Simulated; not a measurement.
# Cu2: inputs that go wrong

3 inputs were typed for Cu2. Each is run as it stands; the log then has to tell whether the result can be used.

Computed with an electronic-structure code, Gaussian basis. Level: the settings change from run to run.

### Step 1. The molecule

The geometry comes from an earlier relaxation with PBE0-D4 in a triple-zeta def2 set; it is a stationary point.

2 atoms, charge 0, spin multiplicity 1.

Atoms are counted from 1 here; the program's logs count them from 0.

Bond lengths: Cu1–Cu2 2.285 Å.

### Step 2. Input 1

in.yaml

```yaml
crystal:
  periodic: [false, false, false]
  atoms:
    - {symbol: Cu, position_ang: [0.000000, 0.000000, -0.032437]}
    - {symbol: Cu, position_ang: [-0.000000, -0.000000, 2.252137]}
basis:
  gaussian: {orbitals: cc-pVDZ}
magnetization: {spin_polarized: true, initial_magnetization: 1}
hamiltonian: {xc: {name: rPW86-PBE}}
```

The run is started by

```console
$ dft run in.yaml --threads 4 --pin off --events-out ev --progress --plain --max-ram 10444MiB
```

The program printed:

```text
Error: a molecule whose nuclei and cores have a total charge of 58 cannot have a net charge of 0 together with 1 unpaired electrons
```

Run time: 0.05 s. Hardware: 4 threads of Arm Neoverse V1, shared host.

**Diagnosis.** Refused before any calculation. The number of unpaired electrons doesn't fit the electron count. To mend it, make charge and initial_magnetization agree: an even electron count takes an even number of unpaired electrons.

### Step 3. Input 2

in.yaml

```yaml
crystal:
  periodic: [false, false, false]
  atoms:
    - {symbol: Cu, position_ang: [0.000000, 0.000000, -0.022706]}
    - {symbol: Cu, position_ang: [-0.000000, -0.000000, 1.576496]}
basis:
  gaussian: {orbitals: x2c-TZVPPall}
magnetization: {spin_polarized: true, initial_magnetization: 2}
hamiltonian: {xc: {name: B97M-V}}
accuracy: high
output: {forces: true}
```

Launched as before.

The program printed, shortened:

```text
Functional definition: B97M-V
  name "B97M-V"
  cite "Mardirossian & Head-Gordon, J. Chem. Phys. 142, 074111 (2015) doi:10.1063/1.4907719"
  cite "Becke, J. Chem. Phys. 107, 8554 (1997) doi:10.1063/1.475007"
  cite "Vydrov & Van Voorhis, J. Chem. Phys. 133, 244103 (2010) doi:10.1063/1.3521275"
  # Of w^i u^j: cxij and so on, Table III.
[...]
  gx(w, u) = cx00 + cx01*u + cx02*u^2 + (cx10 + cx11*u)*w
  gss(w, u) = css00 + css02*u^2 + css10*w + (css32*w^3 + css42*w^4)*u^2
  gos(w, u) = cos00 + cos01*u + cos03*u^3 + cos10*w + cos32*w^3*u^2
[...]
      + integral(e_c_pw_mod_opposite_spin*gos(b97_w_opposite, b97_u_opposite)) + vv10(b, c)
1958 factors; integrals over basis functions are off by at most 4.4e-9 eV
[...]
mean field -90029.88485445 eV, -3308.5372439534 hartree, gradient 4.2e-8 eV, S^2 2.003836; 7 other end points of the search recorded, 0 dependent functions left out
[...]
reference -90029.88485889 eV, -3308.5372441163 hartree; 30, 28 occupied and 98, 100 virtual orbitals, 1958 factors
Total energy: -90029.88485889 eV, -3308.5372441163 hartree
Relativity: scalar
Atom 0 at     0.000000     0.000000    -0.022706 Å, force    -0.000000    -0.000000   -23.784154 eV/Å
Atom 1 at    -0.000000    -0.000000     1.576496 Å, force     0.000000     0.000000    23.784154 eV/Å
Dipole moment:     0.000000     0.000000    -0.000000 e Å
```

Wall time 86 s (4 threads of Arm Neoverse V1, shared host); peak memory 1 GiB.

**Diagnosis.** It ended without an error, which proves nothing about the input. The geometry is squeezed well below its size. The shortest distance is 1.60 Å (Cu1–Cu2), against 2.28 Å in the relaxed molecule. It also asks for charge 0 and multiplicity 3, another species or state than the molecule above. Its energy is no property of the relaxed molecule. To mend it, use the relaxed coordinates, and set charge and spin to those of the species named.

### Step 4. Input 3

in.yaml

```yaml
crystal:
  periodic: [false, false, false]
  atoms:
    - {symbol: Cu, position_ang: [0.015711, -0.015244, 0.009180]}
    - {symbol: Cu, position_ang: [-0.024882, 0.020957, 2.262269]}
basis:
  gaussian: {orbitals: def2-SVP, final_grid: {core_spheres: 8, valence_spheres: 7, degree: 23}}
total_charge: 4
hamiltonian: {xc: {name: revPBE0}, dispersion: d3bj}
```

Launched as before.

The program printed, shortened:

```text
Functional definition: revPBE0
  name "revPBE0"
  cite "Zhang & Yang, Phys. Rev. Lett. 80, 890 (1998) doi:10.1103/PhysRevLett.80.890"
  cite "Adamo & Barone, J. Chem. Phys. 110, 6158 (1999) doi:10.1063/1.478522"
  cite "Perdew, Burke & Ernzerhof, Phys. Rev. Lett. 77, 3865 (1996) doi:10.1103/PhysRevLett.77.3865"
[...]
692 factors; integrals over basis functions are off by at most 1.4e-3 eV
[...]
mean field -89176.29351110 eV, -3277.1683406702 hartree, gradient 1.5e-5 eV, S^2 0.000000; 5 other end points of the search recorded, 0 dependent functions left out
reference -89176.29358653 eV, -3277.1683434420 hartree; 27, 27 occupied and 35, 35 virtual orbitals, 692 factors
Total energy: -89176.35319669 eV, -3277.1705340751 hartree
```

Run time: 1.6 s. Hardware: 4 threads of Arm Neoverse V1, shared host.

What is wrong: It ended without an error, which proves nothing about the input. The charge is far from anything that the molecule holds. Its coordinates are also moved off the relaxed structure. It asks for charge +4; the species has 0. Its energy belongs to another ion. Cure: type the charge that the molecule really has.

### Step 5. How the tries ended

| input | level | ended | cause | time |
| --- | --- | --- | --- | --- |
| 1 | rPW86-PBE/cc-pVDZ | refused | the number of unpaired electrons doesn't fit the electron count | 0.05 s |
| 2 | B97M-V/x2c-TZVPPall | converged | the geometry is squeezed well below its size | 86 s |
| 3 | revPBE0/def2-SVP | converged | the charge is far from anything that the molecule holds | 1.6 s |

**Reading.** 1 refused, 2 converged. A refusal costs next to no computing time. The dangerous case is the input that converges on a wrong geometry, charge, spin, basis or grid: often only a look at the input shows it.
